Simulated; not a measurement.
# TiCo2: tests of the settings

This session on TiCo2 sets out to test the SCF method.

Computed with an electronic-structure code (DFT PBEsol, scalar-relativistic, plane waves, PAW, unless a step's input says otherwise).

4 further runs of the same task are left out: 1 for a broken database entry, 2 that didn't finish, 1 set aside as unsound or not needed. Runs told in other sessions of the task aren't counted.

**1. Starting point**

It takes space group Fd-3m (No. 227, cubic). The conventional cell has a = 6.704 Å, b = 6.704 Å, c = 6.704 Å, α = 90.00°, β = 90.00°, γ = 90.00°. Ti (site symmetry -43m) is surrounded by 12 Co at 2.78 Å and 4 Ti at 2.90 Å. Co (site symmetry -3m) has 6 Co at 2.37 Å and 6 Ti at 2.78 Å in its first shell of neighbours.

Coordinates:

```
Ti Co
1.0
     0.00000    3.35200    3.35200
     3.35200    0.00000    3.35200
     3.35200    3.35200    0.00000
Ti Co
2 4
Direct
  0.50000 0.50000 0.50000
  0.75000 0.75000 0.75000
  0.12500 0.12500 0.12500
  0.62500 0.12500 0.12500
  0.12500 0.12500 0.62500
  0.12500 0.62500 0.12500
```

Source of the structure: the Crystallography Open Database. It is taken as it stands there.

**2. The base input**

Input file input.yaml:

```yaml
crystal:
  lattice:
    - [0.0, 3.352, 3.352]
    - [3.352, 0.0, 3.352]
    - [3.352, 3.352, 0.0]
  atoms:
    - { symbol: Ti, position: [0.5, 0.5, 0.5], spin: -0.33 }
    - { symbol: Ti, position: [0.75, 0.75, 0.75], spin: -0.33 }
    - { symbol: Co, position: [0.125, 0.125, 0.125], spin: 0.85 }
    - { symbol: Co, position: [0.625, 0.125, 0.125], spin: 0.85 }
    - { symbol: Co, position: [0.125, 0.125, 0.625], spin: 0.85 }
    - { symbol: Co, position: [0.125, 0.625, 0.125], spin: 0.85 }
basis:
  ecutwfc: 420
kpoints:
  mp_grid: { grid: [10, 10, 10] }
hamiltonian:
  xc: pbesol
scf:
  occupations: { method: gaussian, width: 0.1 }
output:
  forces: true
  stress: true
  eigenvalues: true
  populations: true
magnetization:
  spin_polarized: true
```

It was run beforehand and gave: -4220.2761 eV/atom at zero smearing, pressure -11.67 GPa, largest force 0.000 eV/Å, no gap on the mesh, site moments Ti -0.28 (×2), Co +0.74 (×4) μB, in 13 SCF cycles and 23 s.

**3. SCF method: broyden**

Input file input.yaml:

```yaml
crystal:
  lattice:
    - [0.0, 3.352, 3.352]
    - [3.352, 0.0, 3.352]
    - [3.352, 3.352, 0.0]
  atoms:
    - { symbol: Ti, position: [0.5, 0.5, 0.5], spin: -0.31 }
    - { symbol: Ti, position: [0.75, 0.75, 0.75], spin: -0.31 }
    - { symbol: Co, position: [0.125, 0.125, 0.125], spin: 0.82 }
    - { symbol: Co, position: [0.625, 0.125, 0.125], spin: 0.82 }
    - { symbol: Co, position: [0.125, 0.125, 0.625], spin: 0.82 }
    - { symbol: Co, position: [0.125, 0.625, 0.125], spin: 0.82 }
basis:
  ecutwfc: 420
kpoints:
  mp_grid: { grid: [10, 10, 10] }
hamiltonian:
  xc: pbesol
scf:
  occupations: { method: gaussian, width: 0.1 }
  mixing: { algorithm: broyden }
  max_iter: 120
  lower_state_search: "off"
  initial_density: { chi_scale: 0, normalization: atom }
output:
  forces: true
  stress: true
  eigenvalues: true
  populations: true
magnetization:
  spin_polarized: true
```

Launch:

```console
dft run input.yaml --threads 1 --pin off --max-ram 2560MiB --backend cpu --events-out ev --progress --plain --runs-dir out
```

The log of the run:

```text
Warning: RAYON_NUM_THREADS=1 ignored (pool sized by the plan → 1); use --threads N
Engine: dft, x86_64-unknown-linux-gnu
Pseudopotentials: kind: paw
Pseudopotential: Ti, paw, valence charge 12, recommended cutoff 420 eV (normal), Ti.paw
Pseudopotential: Co, paw, valence charge 17, recommended cutoff 420 eV (normal), Co.paw
Functional definition: PBEsol
  exchange = pbesol_x
  correlation = pbesol_c
Crystal: 6 atoms, lattice volume = 75.326 Å³
Basis set: ecut = 420 eV, 1459 PW (Γ), exchange–correlation on 64×64×64 points (8 copies of the dense FFT grid, shifted against one another)
Bands: 58, of which v1, the nominal top of the filled ones, is band 46 counted from 1 (45 counted from 0)
Symmetry: 48 space group operations
Space group: Fd-3m (ITA 227), of the structure as read, at distance tolerance 4.2e-5 Å
Magnetic group: BNS 227.128 (UNI 1630), of the structure as read, at distance tolerance 4.2e-5 Å
k-points: 47 of 1000
Non-local potential: Ti, projectors of the file, l = 0: 3, l = 1: 2, l = 2: 3, l = 3: 1
Non-local potential: Co, projectors of the file, l = 0: 3, l = 1: 2, l = 2: 3, l = 3: 1
PAW form: soft (Blöchl's): semilocal exchange-correlation on the pseudo side does not see the compensation charge
PAW frozen core: Ti, regenerated for the run's functional, and the local potential with it (the file was generated under x = pbe(κ = 0.804, μ = 0.2195149727645171), c = pbe(β = 0.06672455060314922))
PAW frozen core: Co, regenerated for the run's functional, and the local potential with it (the file was generated under x = pbe(κ = 0.804, μ = 0.2195149727645171), c = pbe(β = 0.06672455060314922))
PAW one-centre angular grid: Ti, 590 points (default); XC on 64 Gauss nodes
PAW one-centre angular grid: Co, 590 points (default); XC on 64 Gauss nodes
Initial density: superposition of atomic densities (neutral atoms: chi_scale 0, normalization atom)
Starting moments: Σ|m| = 3.9 μB on 6 of 6 sites
Initial wavefunctions: pseudopotential atomic-orbital guess
Functional: x = pbesol(κ = 0.804, μ = 0.12345679012345678), c = pbesol(β = 0.046)
SCF iter   1: F=—  HF=-25325.859631 eV  |F-HF|=—  |Δ(HF+E_count)|=         —  Δρ=1.07e-1 (↑5.87e-2 ↓1.07e-1)  dr2=3.74e1  dr2_m=5.53e-1  M=1.583 μB ∫|m|=2.220 μB  β_m=0.30  ethr=3.10e-3  ⟨swp⟩=3.7  Hψ=15552  notcnv=0
preconditioner: auto → Kerker (q_TF=auto, 2.821 Å⁻¹)  [metal: Δε(μ)=0.013 eV  Ē_g=11.155 eV  σ=0.100 eV  W_gap=0.07  n_scr=26 (ndim 8)  ℏωp=32.0 eV  f_vac=0.000  D(μ)=3.52/eV (n_scr^D=26)]
spin=Collinear: Kerker preconditioning applied to the charge; magnetization (m = ρ↑ − ρ↓) channel mixes plain (no charge-response kernel on spin).
SCF iter   2: F=—  HF=-25323.355687 eV  |F-HF|=—  |Δ(HF+E_count)|=    2.50e0  Δρ=9.23e-2 (↑7.82e-2 ↓9.23e-2)  dr2=1.19e1  dr2_m=7.31e-2  M=2.355 μB ∫|m|=3.314 μB  β_m=0.30  ethr=3.10e-3  ⟨swp⟩=3.0  Hψ=10233  notcnv=0  defer=399  κ⁻¹=1.0e0(r=1)
SCF iter   3: F=—  HF=-25322.388469 eV  |F-HF|=—  |Δ(HF+E_count)|=   9.67e-1  Δρ=4.09e-2 (↑2.39e-2 ↓4.09e-2)  dr2=6.86e0  dr2_m=1.27e-1  M=1.700 μB ∫|m|=2.621 μB  β_m=0.30  ethr=3.10e-3  ⟨swp⟩=2.8  Hψ=8310  notcnv=0  defer=395  κ⁻¹=6.4e-3(r=2)
SCF iter   4: F=—  HF=-25322.121377 eV  |F-HF|=—  |Δ(HF+E_count)|=   2.67e-1  Δρ=6.68e-2 (↑4.36e-2 ↓6.68e-2)  dr2=1.09e1  dr2_m=1.58e-1  M=2.378 μB ∫|m|=3.566 μB  β_m=1.00  ethr=3.10e-3  ⟨swp⟩=2.8  Hψ=9471  notcnv=0  defer=327  κ⁻¹=6.3e-5(r=3)
SCF iter   5: F=—  HF=-25322.116493 eV  |F-HF|=—  |Δ(HF+E_count)|=   4.88e-3  Δρ=5.82e-2 (↑2.49e-2 ↓5.82e-2)  dr2=7.57e0  dr2_m=2.93e-1  M=1.668 μB ∫|m|=2.793 μB  β_m=0.30  ethr=3.10e-3  ⟨swp⟩=3.3  Hψ=10433  notcnv=0  defer=332  κ⁻¹=4.8e-5(r=4)
SCF iter   6: F=—  HF=-25321.658910 eV  |F-HF|=—  |Δ(HF+E_count)|=   4.58e-1  Δρ=4.42e-3 (↑4.42e-3 ↓4.15e-3)  dr2=1.85e-3  dr2_m=1.18e-2  M=1.948 μB ∫|m|=3.207 μB  β_m=0.30  ethr=3.10e-3  ⟨swp⟩=2.3  Hψ=7235  notcnv=0  defer=359  κ⁻¹=1.8e-6(r=5)
SCF iter   7: F=—  HF=-25321.668357 eV  |F-HF|=—  |Δ(HF+E_count)|=   9.45e-3  Δρ=2.91e-3 (↑2.79e-3 ↓2.91e-3)  dr2=1.68e-2  dr2_m=3.23e-3  M=1.956 μB ∫|m|=3.252 μB  β_m=0.30  ethr=2.02e-6  ⟨swp⟩=2.4  Hψ=10185  notcnv=0  defer=358  κ⁻¹=4.9e-7(r=6)
SCF iter   8: F=—  HF=-25321.671004 eV  |F-HF|=—  |Δ(HF+E_count)|=   2.65e-3  Δρ=2.30e-3 (↑1.60e-3 ↓2.30e-3)  dr2=2.49e-3  dr2_m=2.36e-3  M=1.941 μB ∫|m|=3.243 μB  β_m=0.30  ethr=2.02e-6  ⟨swp⟩=2.0  Hψ=9339  notcnv=0  defer=358  κ⁻¹=2.0e-8(r=7)
SCF iter   9: F=—  HF=-25321.673409 eV  |F-HF|=—  |Δ(HF+E_count)|=   2.41e-3  Δρ=1.14e-3 (↑1.14e-3 ↓1.06e-3)  dr2=2.74e-3  dr2_m=3.79e-4  M=1.957 μB ∫|m|=3.281 μB  β_m=0.30  ethr=2.02e-6  ⟨swp⟩=2.0  Hψ=6936  notcnv=0  defer=358  κ⁻¹=1.7e-8(r=8)
SCF iter  10: F=—  HF=-25321.674576 eV  |F-HF|=—  |Δ(HF+E_count)|=   1.17e-3  Δρ=6.11e-4 (↑5.40e-4 ↓6.11e-4)  dr2=1.13e-4  dr2_m=2.08e-4  M=1.958 μB ∫|m|=3.295 μB  β_m=0.30  ethr=2.02e-6  ⟨swp⟩=1.6  Hψ=5598  notcnv=0  defer=358  κ⁻¹=3.7e-9(r=8)
SCF iter  11: F=—  HF=-25321.675301 eV  |F-HF|=—  |Δ(HF+E_count)|=   7.25e-4  Δρ=1.01e-3 (↑4.19e-4 ↓1.01e-3)  dr2=5.24e-4  dr2_m=3.14e-4  M=1.966 μB ∫|m|=3.317 μB  β_m=1.00  ethr=1.23e-7  ⟨swp⟩=2.0  Hψ=8829  notcnv=0  defer=355  κ⁻¹=5.5e-9(r=8)
SCF iter  12: F=—  HF=-25321.675666 eV  |F-HF|=—  |Δ(HF+E_count)|=   3.65e-4  Δρ=8.55e-4 (↑3.23e-4 ↓8.55e-4)  dr2=2.60e-4  dr2_m=2.36e-4  M=1.965 μB ∫|m|=3.350 μB  β_m=1.00  ethr=1.23e-7  ⟨swp⟩=2.0  Hψ=7193  notcnv=0  defer=355  κ⁻¹=6.2e-10(r=8)
SCF iter  13: F=—  HF=-25321.675887 eV  |F-HF|=—  |Δ(HF+E_count)|=   2.21e-4  Δρ=9.49e-4 (↑2.55e-4 ↓9.49e-4)  dr2=5.29e-4  dr2_m=2.35e-4  M=1.973 μB ∫|m|=3.379 μB  β_m=1.00  ethr=1.23e-7  ⟨swp⟩=2.0  Hψ=6794  notcnv=0  defer=353  κ⁻¹=2.9e-9(r=8)
SCF iter  14: F=—  HF=-25321.676111 eV  |F-HF|=—  |Δ(HF+E_count)|=   2.25e-4  Δρ=1.31e-3 (↑2.34e-4 ↓1.31e-3)  dr2=1.64e-3  dr2_m=2.74e-4  M=1.986 μB ∫|m|=3.407 μB  β_m=1.00  ethr=1.23e-7  ⟨swp⟩=1.6  Hψ=6016  notcnv=0  defer=353  κ⁻¹=1.3e-7(r=8)
SCF iter  15: F=—  HF=-25321.676204 eV  |F-HF|=—  |Δ(HF+E_count)|=   9.25e-5  Δρ=6.94e-4 (↑1.75e-4 ↓6.94e-4)  dr2=3.02e-4  dr2_m=1.17e-4  M=1.992 μB ∫|m|=3.425 μB  β_m=1.20  ethr=1.23e-7  ⟨swp⟩=1.5  Hψ=6191  notcnv=0  defer=353
Mixer restart at iter 15: flushing history
spin-set hold released at iteration 15 (site moments' squared step at or under half its running peak, from the soft ceiling on): the magnetisation degrees of freedom join the quasi-Newton model from the next iteration; the mixer history was flushed
SCF iter  16: F=—  HF=-25321.676362 eV  |F-HF|=—  |Δ(HF+E_count)|=   1.59e-4  Δρ=5.65e-4 (↑5.65e-4 ↓1.29e-4)  dr2=2.84e-4  dr2_m=3.71e-5  M=1.996 μB ∫|m|=3.439 μB  β_m=1.20  ethr=1.23e-7  ⟨swp⟩=2.0  Hψ=6840  notcnv=0  defer=353  κ⁻¹=1.0e0(r=1)
SCF iter  17: F=—  HF=-25321.676445 eV  |F-HF|=—  |Δ(HF+E_count)|=   8.21e-5  Δρ=5.73e-4 (↑2.71e-4 ↓5.73e-4)  dr2=1.08e-4  dr2_m=1.17e-4  M=2.004 μB ∫|m|=3.453 μB  β_m=1.20  ethr=1.23e-7  ⟨swp⟩=1.9  Hψ=6432  notcnv=0  defer=353  κ⁻¹=6.5e-4(r=2)
SCF iter  18: F=—  HF=-25321.675732 eV  |F-HF|=—  |Δ(HF+E_count)|=   7.13e-4  Δρ=6.60e-4 (↑2.92e-4 ↓6.60e-4)  dr2=1.50e-4  dr2_m=1.52e-4  M=1.960 μB ∫|m|=3.362 μB  β_m=1.20  ethr=1.17e-7  ⟨swp⟩=2.0  Hψ=7371  notcnv=0  defer=353  κ⁻¹=5.2e-4(r=3)
SCF iter  19: F=—  HF=-25321.677534 eV  |F-HF|=—  |Δ(HF+E_count)|=   1.80e-3  Δρ=1.28e-4 (↑9.92e-5 ↓1.28e-4)  dr2=2.69e-5  dr2_m=2.30e-6  M=2.106 μB ∫|m|=3.664 μB  β_m=1.20  ethr=1.17e-7  ⟨swp⟩=3.0  Hψ=10837  notcnv=0  defer=350  κ⁻¹=2.2e-4(r=4)
SCF iter  20: F=—  HF=-25321.677518 eV  |F-HF|=—  |Δ(HF+E_count)|=   1.60e-5  Δρ=2.36e-4 (↑1.87e-4 ↓2.36e-4)  dr2=1.25e-5  dr2_m=2.77e-5  M=2.099 μB ∫|m|=3.651 μB  β_m=1.20  ethr=2.92e-8  ⟨swp⟩=2.0  Hψ=6523  notcnv=0  defer=344  κ⁻¹=6.0e-5(r=5)
SCF iter  21: F=—  HF=-25321.677708 eV  |F-HF|=—  |Δ(HF+E_count)|=   1.90e-4  Δρ=1.99e-4 (↑1.56e-4 ↓1.99e-4)  dr2=3.46e-6  dr2_m=1.95e-5  M=2.206 μB ∫|m|=3.877 μB  β_m=1.20  ethr=1.35e-8  ⟨swp⟩=3.1  Hψ=11599  notcnv=0  defer=344  κ⁻¹=1.7e-5(r=6)
SCF iter  22: F=—  HF=-25321.677780 eV  |F-HF|=—  |Δ(HF+E_count)|=   7.25e-5  Δρ=1.81e-4 (↑1.81e-4 ↓1.27e-4)  dr2=2.82e-6  dr2_m=1.61e-5  M=2.154 μB ∫|m|=3.770 μB  β_m=1.20  ethr=3.76e-9  ⟨swp⟩=3.0  Hψ=11595  notcnv=0  defer=343  κ⁻¹=1.7e-5(r=7)
SCF iter  23: F=—  HF=-25321.677767 eV  |F-HF|=—  |Δ(HF+E_count)|=   1.31e-5  Δρ=1.13e-4 (↑1.13e-4 ↓1.11e-4)  dr2=1.61e-7  dr2_m=8.54e-6  M=2.150 μB ∫|m|=3.759 μB  β_m=1.20  ethr=3.07e-9  ⟨swp⟩=2.0  Hψ=9299  notcnv=0  defer=343  κ⁻¹=3.9e-6(r=8)
SCF iter  24: F=—  HF=-25321.677795 eV  |F-HF|=—  |Δ(HF+E_count)|=   2.80e-5  Δρ=9.17e-6 (↑8.07e-6 ↓9.17e-6)  dr2=8.21e-8  dr2_m=1.08e-8  M=2.171 μB ∫|m|=3.805 μB  β_m=1.20  ethr=1.09e-10  ⟨swp⟩=11.3  Hψ=26939  notcnv=0  κ⁻¹=9.3e-6(r=8)
SCF iter  25: F=—  HF=-25321.677791 eV  |F-HF|=—  |Δ(HF+E_count)|=   4.49e-6  Δρ=4.96e-5 (↑3.33e-5 ↓4.96e-5)  dr2=2.48e-7  dr2_m=1.16e-6  M=2.163 μB ∫|m|=3.789 μB  β_m=1.20  ethr=8.93e-11  ⟨swp⟩=5.9  Hψ=22706  notcnv=0  κ⁻¹=8.0e-6(r=8)
SCF iter  26: F=—  HF=-25321.677796 eV  |F-HF|=—  |Δ(HF+E_count)|=   4.81e-6  Δρ=1.58e-5 (↑1.58e-5 ↓7.28e-6)  dr2=7.97e-8  dr2_m=8.62e-8  M=2.175 μB ∫|m|=3.813 μB  β_m=1.20  ethr=8.93e-11  ⟨swp⟩=3.4  Hψ=23336  notcnv=0  κ⁻¹=4.6e-6(r=8)
SCF iter  27: F=-25321.677796 eV  HF=-25321.677796 eV  |F-HF|=2.12e-8  |Δ(HF+E_count)|=   1.56e-7  Δρ=2.23e-6 (↑1.54e-6 ↓2.23e-6)  dr2=1.13e-9  dr2_m=2.03e-9  M=2.174 μB ∫|m|=3.811 μB  ethr=8.66e-11  ⟨swp⟩=3.9  Hψ=15366  notcnv=0
SCF 1 converged in 27 iterations: F = -25321.677796 eV  dr2 = 1.13e-9
this state was not tested for a lower state beside it, because the mixer in use, unlike msr1, does not test its closes by its own steps (another_mixer; see scf.mixing.algorithm and scf.lower_state_search)
SCF converged after 27 iterations
Magnetization: 2.1736 μB (47.0868 up, 44.9132 down)
Absolute magnetization: 3.8108 μB (∫|ρ↑−ρ↓|, with the PAW one-centre terms)
Spin contamination: 0.2586 ħ² per cell (⟨S²⟩ above its minimum at these occupations)
Per-site moments (μB) at R_I (Å): [(-0.28451849693556264, 1.1464742744061027), (-0.28451849693556247, 1.1464742744061027), (0.7439419914016623, 0.9777165463466391), (0.7439419914016625, 0.9777165463466391), (0.7439419914016632, 0.9777165463466391), (0.7439419914016634, 0.9777165463466391)]
Free energy (F): -25321.677796 eV
Harris-Foulkes:  -25321.677796 eV  (|F-HF|=2.12e-8)
Internal energy: -25321.635073 eV  (E = F + TS)
E sigma→0 (E₀):  -25321.656434 eV
Entropy (-TS):   -0.042723 eV (-7.121 meV/atom)
Fermi energy:    16.864327 eV
--- Per-component energies (eV) ---
  E_band       = -1330.593871
  E_kinetic    = 2366.410386
  E_local      = -14360.407109  (includes V_loc(G=0)·N_el)
  E_nonlocal   = 1828.496420
  E_hartree    = 6090.634606
  E_xc         = -827.787389
  E_vxc        = -1065.556284  (∫ρ·V_xc dr)
  E_paw        = -7969.126811  (= ΣΔE_a)
  E_vpaw       = -2280.805879  (= ΣTr[D̂ρ^β])
  E_aug_tail   = 0.000459  (compensation charges beyond the density's cutoff)
  E_ewald      = -12450.888079
  E_core_change = 1.032446  (= ΣΔE_core)
  E_smearing   = -0.042723  (= −TS)
  E_closure    = 0.000000  (closes the sum)
  Σ components = -25321.677796   (vs F -25321.677796, Δ=0.00e0)
--- Forces (eV/Å), atoms counted from 1 ---
  atom   1  Ti     0.00000000     0.00000000    -0.00000000
  atom   2  Ti    -0.00000000    -0.00000000     0.00000000
  atom   3  Co     0.00000000    -0.00000000     0.00000000
  atom   4  Co     0.00000000    -0.00000000    -0.00000000
  atom   5  Co     0.00000000    -0.00000000     0.00000000
  atom   6  Co     0.00000000    -0.00000000     0.00000000
  max |Σ_I F_I| component: 9.25e-18 eV/Å
--- Stress (GPa, compression-positive) ---
      -11.665907      -0.000000      -0.000000
        0.000000     -11.665907       0.000000
       -0.000000       0.000000     -11.665907
  P = ⅓ Tr σ = -11.6659 GPa (-116.659 kbar)
--- Band table (eV; the first three rows and the last of 94) ---
  k-point 0 ↑: bands = ["-78.3271", "-78.2591", "-78.2591", "-78.2591", "-42.0639", "-41.7971", "-41.7971", "-41.7971", "-41.7003", "-41.7003", "-41.5584", "-41.5584", "-41.5584", "-41.5463", "-41.5463", "-41.5463", "-39.9051", "-39.8217", "-16.3039", "-16.3039", "-16.3039", "-16.1179", "-16.1179", "-16.1179", "8.7392", "11.9415", "12.7263", "12.7263", "12.7263", "13.5148", "13.5148", "13.5148", "13.8012", "13.8012", "15.6878", "15.6878", "15.7267", "15.7267", "15.7267", "15.8186", "15.8186", "15.8579", "15.8579", "15.8579", "16.2136", "16.2136", "16.2136", "17.2132", "17.2132", "17.2132", "17.7852", "17.7852", "17.7852", "18.0505", "19.4435", "19.4435", "22.3898", "22.3898"]
  k-point 1 ↑: bands = ["-78.3259", "-78.2604", "-78.2591", "-78.2591", "-42.0569", "-41.7962", "-41.7940", "-41.7940", "-41.6988", "-41.6988", "-41.5669", "-41.5602", "-41.5602", "-41.5492", "-41.5492", "-41.5463", "-39.9033", "-39.8232", "-16.3058", "-16.3058", "-16.3032", "-16.1192", "-16.1159", "-16.1159", "8.8511", "11.9871", "12.7404", "12.7519", "12.7519", "13.4599", "13.5459", "13.5459", "13.8234", "13.8234", "15.4657", "15.4657", "15.5726", "15.6296", "15.6296", "15.8083", "15.8083", "15.8533", "15.9991", "15.9991", "16.1732", "16.3153", "16.3153", "17.2132", "17.2283", "17.2715", "17.2715", "17.7599", "17.7599", "18.5706", "19.4181", "19.4181", "21.7951", "22.3162"]
  k-point 2 ↑: bands = ["-78.3224", "-78.2639", "-78.2591", "-78.2591", "-42.0374", "-41.7931", "-41.7859", "-41.7859", "-41.6935", "-41.6935", "-41.5909", "-41.5701", "-41.5701", "-41.5529", "-41.5529", "-41.5463", "-39.8983", "-39.8275", "-16.3107", "-16.3107", "-16.3019", "-16.1220", "-16.1109", "-16.1109", "9.1784", "12.0977", "12.7826", "12.8230", "12.8230", "13.3096", "13.6352", "13.6352", "13.8926", "13.8926", "15.1889", "15.2309", "15.2309", "15.2921", "15.2921", "15.8219", "15.8219", "15.8412", "15.8553", "16.0727", "16.0727", "16.5981", "16.5981", "16.7912", "17.2132", "17.3305", "17.3305", "17.7465", "17.7465", "19.1361", "19.3655", "19.3655", "20.7986", "22.0538"]
  k-point 46 ↓: bands = ["-77.4100", "-77.4100", "-77.3753", "-77.3753", "-40.9962", "-40.9962", "-40.8658", "-40.8658", "-40.8121", "-40.8121", "-40.7983", "-40.7983", "-40.7378", "-40.7378", "-40.7089", "-40.7089", "-40.1094", "-40.1094", "-16.5997", "-16.5997", "-16.4663", "-16.4663", "-16.3322", "-16.3322", "11.9392", "11.9392", "12.9720", "12.9720", "14.0290", "14.0290", "14.1672", "14.1672", "14.4272", "14.4272", "14.7462", "14.7462", "15.1303", "15.1303", "15.3184", "15.3184", "15.6277", "15.6277", "16.2419", "16.2419", "16.9913", "16.9913", "17.3267", "17.3267", "17.7321", "17.7321", "18.1228", "18.1228", "18.9083", "18.9083", "18.9887", "18.9887", "19.1747", "19.1747"]
--- Löwdin populations: 6 sites ---
  site symbol       q [e]    m [muB]
     0     Ti     11.7696    -0.3502
     1     Ti     11.7696    -0.3502
     2     Co     16.8324     0.7441
     3     Co     16.8324     0.7441
     4     Co     16.8324     0.7441
     5     Co     16.8324     0.7441
  spilling = 0.012297 (of n_electrons = 92.000000)
```

Wall time 35 s (1 thread of Intel Xeon 6975P-C (Granite Rapids), shared host); peak memory 0.62 GiB.

Result: -4220.2761 eV/atom at zero smearing, pressure -11.67 GPa and no gap on the mesh. Site moments in spheres: Ti -0.28 (×2), Co +0.74 (×4) μB; cell moment 2.17 μB. The log warns that the state wasn't tested for a lower one.

(Continued in part 2 of 4.)
